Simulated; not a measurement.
# Os: response to a displaced atom

Os is deformed so: atom 1 (Os) moved by (0.021, 0.021, 0.000) Å. What stress and forces result, by LAPW, PAW and all-electron datasets made for the crystal?

Method: DFT PBE, scalar-relativistic.

### Step 1. The structure to begin with

The structure is hexagonal, space group P6_3/mmc (No. 194). Conventional cell: a = 2.734 Å, b = 2.734 Å, c = 4.320 Å, α = 90.00°, β = 90.00°, γ = 120.00°. Around Os (site symmetry -6m2) lie 12 Os at 2.68 to 2.73 Å.

As a file:

```cif
data_structure
_symmetry_space_group_name_H-M 'P 1'
_symmetry_Int_Tables_number 1
_cell_length_a 2.7341
_cell_length_b 2.7341
_cell_length_c 4.3197
_cell_angle_alpha 90.000
_cell_angle_beta 90.000
_cell_angle_gamma 120.000
_cell_volume 27.96
loop_
_atom_site_label
_atom_site_type_symbol
_atom_site_fract_x
_atom_site_fract_y
_atom_site_fract_z
_atom_site_occupancy
Os1 Os 0.33333 0.66667 0.25000 1
Os2 Os 0.66667 0.33333 0.75000 1
```

Atoms are numbered in the order of the input: Os1, Os2.

### Step 2. The deformed structure

Space group P6_3/mmc before, P2_1/m after.

### Step 3. Full-potential LAPW

input.yaml reads:

```yaml
crystal:
  lattice:
    - [2.7340999755, 0.0, 0.0]
    - [-1.3670499878, 2.3678000353, 0.0]
    - [0.0, 0.0, 4.3197]
  atoms:
    - { symbol: Os, position: [0.3455714854, 0.6756256158, 0.25] }
    - { symbol: Os, position: [0.6666666667, 0.3333333333, 0.75] }
kpoints:
  mp_grid: { grid: [15, 15, 9] }
scf:
  occupations: { method: fermi_dirac, width: 0.05 }
hamiltonian:
  xc: pbe
  pseudopotentials: { kind: all_electron, lapw: { basis_error: 0.0005 } }
output:
  forces: true
  stress: true
  eigenvalues: true
```

What it wrote, cut to the lines that bear on the results:

```text
LAPW: plane waves up to 9.191 Å⁻¹, error target 5.0e-4 eV per atom; small_component_spin mean_spin; Os in spheres of 1.331 Å, 46 of its electrons in bands, Dirac shells []
[...]
Pseudopotentials: kind: all_electron
Pseudopotential: Os, LAPW, valence charge 46, Koelling and Harmon's equation, gaussian nucleus
Functional definition: PBE
[...]
Crystal: 2 atoms, lattice volume = 27.965 Å³
Basis set: ecut = 321.84554143000736 eV, 373 PW (Γ), exchange–correlation at level 2
Bands: 56, of which v1, the nominal top of the filled ones, is band 46 counted from 1 (45 counted from 0)
Symmetry: 4 space group operations
Space group: P21/m (ITA 11), of the structure as read, at distance tolerance 3.0e-5 Å
k-points: 565 of 2025
[...]
SCF iter   1: F=—  HF=-938852.120038 eV  |F-HF|=—  |Δ(HF+E_count)|=         —  Δρ=2.95e-2  dr2=1.05e-1  ethr=1.14e-4  ⟨swp⟩=3.0  Hψ=195411  notcnv=0
[...]
SCF iter   8: F=-938851.816430 eV  HF=-938851.816430 eV  |F-HF|=3.10e-8  |Δ(HF+E_count)|=   1.47e-7  Δρ=1.87e-5  dr2=9.63e-8  ethr=1.29e-9  ⟨swp⟩=2.0  Hψ=91677  notcnv=0
[...]
SCF converged after 8 iterations
Free energy (F): -938851.816430 eV
[...]
E sigma→0 (E₀):  -938851.812178 eV
Entropy (-TS):   -0.008503 eV (-4.251 meV/atom)
Fermi energy:    32.744510 eV
[...]
--- Forces (eV/Å), atoms counted from 1 ---
  atom   1  Os    -0.20940563    -0.20717178     0.00000000
  atom   2  Os     0.20940563     0.20717178     0.00000000
[...]
--- Stress (GPa, compression-positive) ---
        7.919689      -0.413614       0.000000
       -0.413614       8.741289       0.000000
        0.000000       0.000000       9.418365
  P = ⅓ Tr σ = 8.6931 GPa (86.931 kbar)
--- Band table (eV; the first three rows and the last of 565) ---
[...]
```

Run time: 4.7 min. Hardware: 1 thread, shared host.

Read from it: pressure 8.69 GPa; no gap; largest force 0.295 eV/Å.

### Step 4. Frozen-core PAW

input.yaml: that of step 3 with these lines changed.

```diff
@@ -14,3 +14,3 @@
   xc: pbe
-  pseudopotentials: { kind: all_electron, lapw: { basis_error: 0.0005 } }
+  pseudopotentials: { kind: paw }
 output:
@@ -19 +19,2 @@
   eigenvalues: true
+  efg: { contact_densities: true }
```

What it wrote, cut to the lines that bear on the results:

```text
Os: output.efg is read without spin–orbit coupling, which moves field gradients at and beside such atoms by some per cent and up to a factor of two; PAW files take it under magnetization.noncollinear and magnetization.spin_orbit
[...]
Pseudopotentials: kind: paw
Pseudopotential: Os, paw, valence charge 16, recommended cutoff 420 eV (normal)
[... 1 set-up line as earlier in the session ...]
[...]
Crystal: 2 atoms, lattice volume = 27.965 Å³
Basis set: ecut = 420 eV, 537 PW (Γ), exchange–correlation on 40×40×60 points (8 copies of the dense FFT grid, shifted against one another)
Bands: 20, of which v1, the nominal top of the filled ones, is band 16 counted from 1 (15 counted from 0)
[... 2 set-up lines as earlier in the session ...]
k-points: 565 of 2025
[...]
SCF iter   6: F=-22769.084025 eV  HF=-22769.084025 eV  |F-HF|=1.20e-10  |Δ(HF+E_count)|=  3.17e-10  Δρ=1.24e-6  dr2=2.26e-10  ethr=1.54e-11  ⟨swp⟩=2.1  Hψ=35326  notcnv=0
[...]
SCF converged after 6 iterations
Free energy (F): -22769.084025 eV
[...]
E sigma→0 (E₀):  -22769.079776 eV
Entropy (-TS):   -0.008497 eV (-4.248 meV/atom)
Fermi energy:    26.027623 eV
[...]
--- Forces (eV/Å), atoms counted from 1 ---
  atom   1  Os    -0.20964778    -0.20739232     0.00000000
  atom   2  Os     0.20964778     0.20739232     0.00000000
[...]
--- Stress (GPa, compression-positive) ---
        7.933578      -0.413104       0.000000
       -0.413104       8.754173       0.000000
        0.000000       0.000000       9.442939
  P = ⅓ Tr σ = 8.7102 GPa (87.102 kbar)
--- Band table (eV; the first three rows and the last of 565) ---
  k-point 0: bands = ["-60.5692", "-60.4522", "-20.5913", "-19.6595", "-19.6430", "-19.4783", "-19.4672", "-19.4173", "15.0749", "18.2230", "22.9455", "22.9970", "23.2111", "23.7905", "23.8553", "24.3623", "24.5815", "26.0440", "27.5936", "27.8638"]
[...]
```

Run time: 12 s. Hardware: 1 thread, shared host.

Result: pressure 8.71 GPa; no gap; largest force 0.295 eV/Å.

### Step 5. All-electron PAW on datasets made for the crystal

input.yaml: that of step 4 with these lines changed.

```diff
@@ -14,3 +14,3 @@
   xc: pbe
-  pseudopotentials: { kind: paw }
+  pseudopotentials: { kind: all_electron, datasets: crystal }
 output:
```

What it wrote, cut to the lines that bear on the results:

```text
[...]
band count auto-derived: 13 (N_el = 16.0; filled up to band 8; 12 by the electrons, moments and atoms)
Os: output.efg is read without spin–orbit coupling, which moves field gradients at and beside such atoms by some per cent and up to a factor of two; PAW files take it under magnetization.noncollinear and magnetization.spin_orbit
[...]
[... 1 set-up line as earlier in the session ...]
Pseudopotential: Os, paw, valence charge 30, recommended cutoff 320 eV (normal), Koelling and Harmon's equation, gaussian nucleus
[... 1 set-up line as earlier in the session ...]
[...]
Crystal: 2 atoms, lattice volume = 27.965 Å³
Basis set: ecut = 320 eV, 373 PW (Γ), exchange–correlation on 32×32×54 points (8 copies of the dense FFT grid, shifted against one another)
Bands: 13, of which v1, the nominal top of the filled ones, is band 8 counted from 1 (7 counted from 0)
[... 1 set-up line as earlier in the session ...]
[...]
  atom   1  Os    -0.20939104    -0.20716161     0.00000000
  atom   2  Os     0.20939104     0.20716161     0.00000000
[...]
--- Stress (GPa, compression-positive) ---
        7.919647      -0.413745       0.000000
       -0.413745       8.741072       0.000000
        0.000000       0.000000       9.416140
  P = ⅓ Tr σ = 8.6923 GPa (86.923 kbar)
  It holds what live shells' own plane waves past their cutoff add
--- PAW observables at the nuclei: V_zz in 10²¹ V/m², potentials from the cell's mean, atoms counted from 1 ---
  atom   1  Os V_zz =    -5.942669   η = 0.2948   by run symmetry: allowed
            electrostatic potential = -15470.002432 V   contact ρ = 10306068.528351 e/Å³
  atom   2  Os V_zz =    -5.942669   η = 0.2948   by run symmetry: allowed
            electrostatic potential = -15470.002432 V   contact ρ = 10306068.528351 e/Å³
--- Band table (eV; the first three rows and the last of 565) ---
  k-point 0: bands = ["21.8001", "24.9429", "29.6639", "29.7153", "29.9301", "30.5085", "30.5733", "31.0804", "31.2993", "32.7624", "34.3096"]
[...]
```

Run time: 42 s. Hardware: 1 thread, shared host.

Read from it: pressure 8.69 GPa; no gap; largest force 0.295 eV/Å; Vzz Os1 -5.94 (η = 0.29) (10²¹ V/m²).

### Step 6. Stress and forces compared

Stress (GPa, compression positive):

```csv
method,xx,yy,zz,yz,xz,xy
LAPW,7.92,8.74,9.42,0.00,0.00,-0.41
PAW,7.93,8.75,9.44,0.00,0.00,-0.41
crystal datasets,7.92,8.74,9.42,0.00,0.00,-0.41
```

Forces (eV/Å):

```csv
atom,LAPW x,LAPW y,LAPW z,PAW x,PAW y,PAW z,crystal datasets x,crystal datasets y,crystal datasets z
Os1,-0.209,-0.207,0.000,-0.210,-0.207,0.000,-0.209,-0.207,0.000
Os2,0.209,0.207,0.000,0.210,0.207,0.000,0.209,0.207,0.000
```

```
          method  pressure (GPa)  largest force (eV/Å)  Vzz Os1 (10²¹ V/m²)  SCF cycles     time
            LAPW            8.69                 0.295                    –           8  4.7 min
             PAW            8.71                 0.295                    –           6     12 s
crystal datasets            8.69                 0.295                -5.94           8     42 s
```

### Step 7. Outcome

| quantity | value |
| --- | --- |
| pressure | LAPW 8.69, PAW 8.71, crystal datasets 8.69 GPa |
| largest shear or deviatoric stress (LAPW) | 0.77 GPa |
| force on Os1 along the move | -0.295 eV/Å |

In words: No run of the undeformed cell stands beside it, so the pressure and stress hold what the given cell had before the change. PAW: stress within 0.02 GPa of LAPW, forces within 1 meV/Å. Crystal datasets: stress within 0.01 GPa of LAPW, forces within 1 meV/Å. Spin-orbit coupling is left out, though the cell holds Os.
